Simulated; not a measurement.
# BaFeO3 (Pm-3m): from the first guess to the electronic structure

Aim: bring BaFeO3 (Pm-3m) to zero pressure, then compute its bands, density of states and charges.

The COD entry's cell or inner coordinates are ideal or old and differ from later refinements, so a difference from it is no clean test against experiment.

Computed with an electronic-structure code (DFT PBE, scalar-relativistic, plane waves, PAW, unless a step's input says otherwise).

Spin polarisation is switched off on purpose; where the compound carries moments, volume, stiffness and gap are then not the real material's.

## Step 1: Starting point

The structure is cubic, space group Pm-3m (No. 221). Conventional cell: a = 4.020 Å, b = 4.020 Å, c = 4.020 Å, α = 90.00°, β = 90.00°, γ = 90.00°. Ba (site symmetry m-3m) is surrounded by 12 O at 2.84 Å. Fe (site symmetry m-3m) has 6 O at 2.01 Å as nearest neighbours. O (site symmetry 4/mmm) has 2 Fe at 2.01 Å and 4 Ba at 2.84 Å as nearest neighbours.

Coordinates:

```
Ba Fe O
1.0
     4.02000    0.00000    0.00000
     0.00000    4.02000    0.00000
     0.00000    0.00000    4.02000
Ba Fe O
1 1 3
Direct
  0.00000 0.00000 0.00000
  0.50000 0.50000 0.50000
  0.50000 0.50000 0.00000
  0.00000 0.50000 0.50000
  0.50000 0.00000 0.50000
```

## Step 2: The first run

The input, input.yaml:

```yaml
crystal:
  lattice:
    - [4.02, 0.0, 0.0]
    - [0.0, 4.02, 0.0]
    - [0.0, 0.0, 4.02]
  atoms:
    - { symbol: Ba, position: [0.0, 0.0, 0.0] }
    - { symbol: Fe, position: [0.5, 0.5, 0.5] }
    - { symbol: O, position: [0.5, 0.5, 0.0] }
    - { symbol: O, position: [0.0, 0.5, 0.5] }
    - { symbol: O, position: [0.5, 0.0, 0.5] }
basis:
  ecutwfc: 420
  ecutrho_ratio: 4
kpoints:
  mp_grid: { grid: [8, 8, 8] }
hamiltonian:
  xc: pbe
scf:
  occupations: { method: gaussian, width: 0.05 }
output:
  forces: true
  stress: true
  eigenvalues: true
```

Started as:

```bash
dft run input.yaml --threads 1 --pin off --max-ram 2560MiB --backend cpu --events-out ev --progress --plain --runs-dir out
```

After this run come: A step to a new volume; A step to a new volume; A single point with the electronic structure.

Q: Predict the outcome of this session. Wanted: space group; conventional cell; volume; pressure; gap; states at the Fermi level; Bader charges.

**Answer**, as computed:

| quantity | value |
| --- | --- |
| space group | Pm-3m (No. 221) |
| conventional cell | a = 3.896 Å, b = 3.896 Å, c = 3.896 Å, α = 90.00°, β = 90.00°, γ = 90.00° |
| volume | 11.824 Å³/atom |
| pressure | 0.01 GPa |
| gap | none (metal) |
| states at the Fermi level | about 5.3 (mean within 0.5 eV; 13 at the level itself) per eV per cell |
| Bader charges | Ba +1.55; Fe +1.58; O -1.04 e |

In words: Over the 3 runs shown the cell moved from 12.99 to 11.82 Å³/atom, a change of -9.0 %, where the pressure is zero within 0.01 GPa. There is no gap at this level of theory; the largest share of the states at the Fermi level is Fe 3d (63 % of the projected weight, then O 2p with 35 %). The Bader partition leaves Fe most positive, at +1.58 e. Against the measured lattice constant a of BaFeO3, 3.97 Å (powder; quoted in “X-ray spectroscopic study of BaFeO3 thin films; an Fe ^4+ ferromagnetic insulator”, 2014, arxiv:1409.5538), the calculated 3.896 Å is off by -1.9 %. The calculation is for 0 K without zero-point motion. Spin polarisation wasn't allowed in this run.

**Sources of the measured values.**

Cubic perovskite BaFeO₃: deposited structure, magnetism and band gap

Structural work on the cubic phase gives a lattice constant of 3.97 Å for polycrystalline bulk, a value quoted from earlier work [1]. Fully oxidised films on SrTiO₃ share it, whereas oxygen-deficient films have larger cells and lower magnetisation [1].

Magnetisation data, also quoted from earlier work, give 3.5 μB per formula unit for the bulk at saturation and a transition temperature of 111 K [1]. The bulk order is A-type helicoidal and turns ferromagnetic in a field of about 0.3 T [1]. A fully oxidised film on SrTiO₃ saturates at 3.2 μB in plane and 2.7 μB out of plane, with no sign of the helicoidal order [1].

X-ray magnetic circular dichroism at the Fe 2p edge, on a 50 nm film at 20 K in an out-of-plane field of about 1 T, gives a spin moment of 1.8 ± 0.2 μB and an orbital moment of 0.3 ± 0.1 μB, in total 2.1 ± 0.3 μB [1]. The sum rules were applied with six assumed d holes and corrections for electron-yield saturation and, in the spin part, for electronic correlations [1]. The electron yield probes only the region near the surface, so this total need not equal the magnetisation of the whole film.

Transport and optical measurements, again from earlier work, indicate an insulating film with a gap of about 1.8 eV [1].

Sources

[1] "X-ray spectroscopic study of BaFeO$_{3}$ thin films; an Fe$ ^{4+}$ ferromagnetic insulator" (2014, arXiv:1409.5538)

From “X-ray spectroscopic study of BaFeO3 thin films; an Fe ^4+ ferromagnetic insulator”, 2014, arxiv:1409.5538, for a powder of BaFeO3: lattice constant a 3.97 Å.

Time and hardware: 4 timed runs behind this (inputs of 5 atoms) took 7.3 s to 1.9 min of wall time each, on one thread of AMD EPYC (Zen 3). The hosts were shared, and the program was a development build.
